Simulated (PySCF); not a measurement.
**CH₆Ge: electronic structure in real space**

Aim: take CH₆Ge and analyse its density (charges, bond critical points, surface potential), see where an electron leaves and enters and measure its response to a uniform field.

The runs use PySCF 2.14.0; levels as typed in each script, gas phase, geometry from GFN2-xTB.

## (1) Where the work starts

SMILES `C[GeH3]`, 8 atoms, charge 0, spin multiplicity 1.

Bond lengths: C1–Ge2 1.959 Å, C1–H3 1.087 Å, C1–H4 1.087 Å, C1–H5 1.087 Å, Ge2–H6 1.494 Å, Ge2–H7 1.494 Å, Ge2–H8 1.494 Å. Angles: Ge2–C1–H3 110.8°, Ge2–C1–H4 110.8°, Ge2–C1–H5 110.8°, H3–C1–H4 108.1°, H3–C1–H5 108.2°, H4–C1–H5 108.1°, C1–Ge2–H6 111.4°, C1–Ge2–H7 111.4°, C1–Ge2–H8 111.5°, H6–Ge2–H7 107.5°, H6–Ge2–H8 107.2°, H7–Ge2–H8 107.6°.

Geometry (Å):

```xyz
8
CH6Ge
C    -1.56891    0.00021    0.00001
Ge    0.38971   -0.00015   -0.00012
H    -1.95468   -0.58361    0.83197
H    -1.95459   -0.42837   -0.92203
H    -1.95432    1.01302    0.08941
H     0.93445    0.58841    1.26066
H     0.93409   -1.38646   -0.12071
H     0.93780    0.80068   -1.13547
```

## (2) Density, bond paths and surface potential (wB97X/def2-tzvp)

input.py reads:

```python
import numpy as np
from pyscf import gto, scf, dft
from pyscf.scf import atom_ks, atom_hf
from scipy.linalg import block_diag

def solve(mol, dm0=None, hcore=None):
    mf = (dft.UKS if mol.spin else dft.RKS)(mol, xc='wb97x')
    mf.grids.level = 3
    mf = mf.density_fit(auxbasis='def2-universal-jkfit')
    mf.conv_tol, mf.max_cycle = 1e-8, 80
    if hcore is not None:
        mf.get_hcore = lambda *args: hcore
    mf.kernel(dm0)
    if not mf.converged:
        mf = mf.newton().run(mf.mo_coeff, mf.mo_occ, max_cycle=30)
    assert mf.converged, 'SCF not converged'
    return mf

mol = gto.M(atom='''
C     -1.56891     0.00021     0.00001
Ge     0.38971    -0.00015    -0.00012
H     -1.95468    -0.58361     0.83197
H     -1.95459    -0.42837    -0.92203
H     -1.95432     1.01302     0.08941
H      0.93445     0.58841     1.26066
H      0.93409    -1.38646    -0.12071
H      0.93780     0.80068    -1.13547
''', basis='def2-tzvp', charge=0, spin=0, verbose=4)
mf = solve(mol)
mf.analyze()
# spherically averaged free atoms, for the promolecule
atm = atom_ks.get_atm_nrks(mol, xc='wb97x')
pro = block_diag(*[(atm[a[0]][2] * atm[a[0]][3]) @ atm[a[0]][2].T for a in mol._atom])
np.savez('result.npz', e=mf.e_tot, c=mf.mo_coeff, occ=mf.mo_occ, eps=mf.mo_energy, pro=pro, dip=mf.dip_moment(verbose=0), s2=mf.spin_square()[0])
```

Launch:

```bash
> OMP_NUM_THREADS=1 python input.py
```

## (4) Removing and adding an electron (wB97X/def2-tzvp)

Changes to input.py since step 2:

```diff
@@ -29,3 +29,12 @@
 mf = solve(mol)
-mf.analyze()
+out = dict(e0=mf.e_tot, dm0=mf.make_rdm1(), c=mf.mo_coeff, occ=mf.mo_occ, eps=mf.mo_energy)
+for name, dq, spin in [('cation', 1, 1)]:
+    ion = mol.copy().set(charge=mol.charge + dq, spin=spin).build()
+    mi = solve(ion)
+    if spin and dq > 0 and mol.nao < 130:
+        c, _, stable, _ = mi.stability(return_status=True)
+        if not stable:
+            mi = solve(ion, mi.make_rdm1(c, mi.mo_occ))
+    print(name, 'vertical energy change / eV', (mi.e_tot - mf.e_tot) * 27.211386)
+    out.update({'e_' + name: mi.e_tot, 'dm_' + name: mi.make_rdm1(), 's2_' + name: mi.spin_square()[0], 'eps_' + name: mi.mo_energy, 'occ_' + name: mi.mo_occ})
 # spherically averaged free atoms, for the promolecule
@@ -33,2 +42,2 @@
 pro = block_diag(*[(atm[a[0]][2] * atm[a[0]][3]) @ atm[a[0]][2].T for a in mol._atom])
-np.savez('result.npz', e=mf.e_tot, c=mf.mo_coeff, occ=mf.mo_occ, eps=mf.mo_energy, pro=pro, dip=mf.dip_moment(verbose=0), s2=mf.spin_square()[0])
+np.savez('result.npz', pro=pro, **out)
```

## (6) Response to an electric field (wB97X/def2-tzvp)

input.py reads:

```python
import numpy as np
from pyscf import gto, scf, dft
from pyscf.scf import atom_ks, atom_hf
from scipy.linalg import block_diag

def solve(mol, dm0=None, hcore=None):
    mf = (dft.UKS if mol.spin else dft.RKS)(mol, xc='wb97x')
    mf.grids.level = 3
    mf = mf.density_fit(auxbasis='def2-universal-jkfit')
    mf.conv_tol, mf.max_cycle = 1e-8, 80
    if hcore is not None:
        mf.get_hcore = lambda *args: hcore
    mf.kernel(dm0)
    if not mf.converged:
        mf = mf.newton().run(mf.mo_coeff, mf.mo_occ, max_cycle=30)
    assert mf.converged, 'SCF not converged'
    return mf

mol = gto.M(atom='''
C     -1.56891     0.00021     0.00001
Ge     0.38971    -0.00015    -0.00012
H     -1.95468    -0.58361     0.83197
H     -1.95459    -0.42837    -0.92203
H     -1.95432     1.01302     0.08941
H      0.93445     0.58841     1.26066
H      0.93409    -1.38646    -0.12071
H      0.93780     0.80068    -1.13547
''', basis='def2-tzvp', charge=0, spin=0, verbose=4)
field = np.array([0.004, 0.0, 0.0])  # atomic units
mol.set_common_orig(mol.atom_charges() @ mol.atom_coords() / mol.atom_charges().sum())
mf = solve(mol)
out = dict(dm0=mf.make_rdm1(), d0=mf.dip_moment(unit='AU'), e0=mf.e_tot)
for name, sign in (('p', 1), ('m', -1)):
    h = mf.get_hcore() + sign * np.einsum('x,xij->ij', field, mol.intor('int1e_r'))
    mi = solve(mol, mf.make_rdm1(), h)
    out.update({'dm' + name: mi.make_rdm1(), 'd' + name: mi.dip_moment(unit='AU'), 'e' + name: mi.e_tot})
# spherically averaged free atoms, for the promolecule
atm = atom_ks.get_atm_nrks(mol, xc='wb97x')
pro = block_diag(*[(atm[a[0]][2] * atm[a[0]][3]) @ atm[a[0]][2].T for a in mol._atom])
np.savez('result.npz', pro=pro, **out)
```

(Steps that only read results are left out.)

Before running it: what results should come out? Wanted: dipole moment; HOMO, LUMO; vertical ionisation energy; polarisability along the field.

As calculated:

| quantity | value |
| --- | --- |
| dipole moment (wB97X/def2-tzvp) | 0.69 D |
| HOMO, LUMO (wB97X/def2-tzvp) | -11.38, 2.87 eV |
| vertical ionisation energy (wB97X/def2-tzvp) | 11.34 eV |
| polarisability along the field (wB97X/def2-tzvp) | 49.1 bohr³ |

What this shows: At wB97X/def2-tzvp: The highest Hirshfeld charge is on Ge2 (+0.32 e), the lowest on C1 (−0.22 e). Measured dipole moment of CH6Ge: 0.643 D (NIST CCCBDB Release 22 (SRD 101), experimental dipoles). This calculation gives 0.69 D (+0.04 D). The geometry is from GFN2-xTB, and vibration is left out. The ionisation energy from two SCF runs, 11.34 eV, lies 0.0 eV below −ε(HOMO) = 11.38 eV of the same level, wB97X/def2-tzvp. The geometry was not optimised at these levels.

**Sources of the measured values.**

From NIST CCCBDB Release 22 (SRD 101), experimental dipoles, for the gas of CH6Ge: dipole moment 0.643 D.

Timing: 3 timed runs behind this (inputs of 8 atoms) took 12 s to 2 min of wall time each, on one thread of Arm Neoverse V1. The hosts were shared with other jobs, which can slow a run.
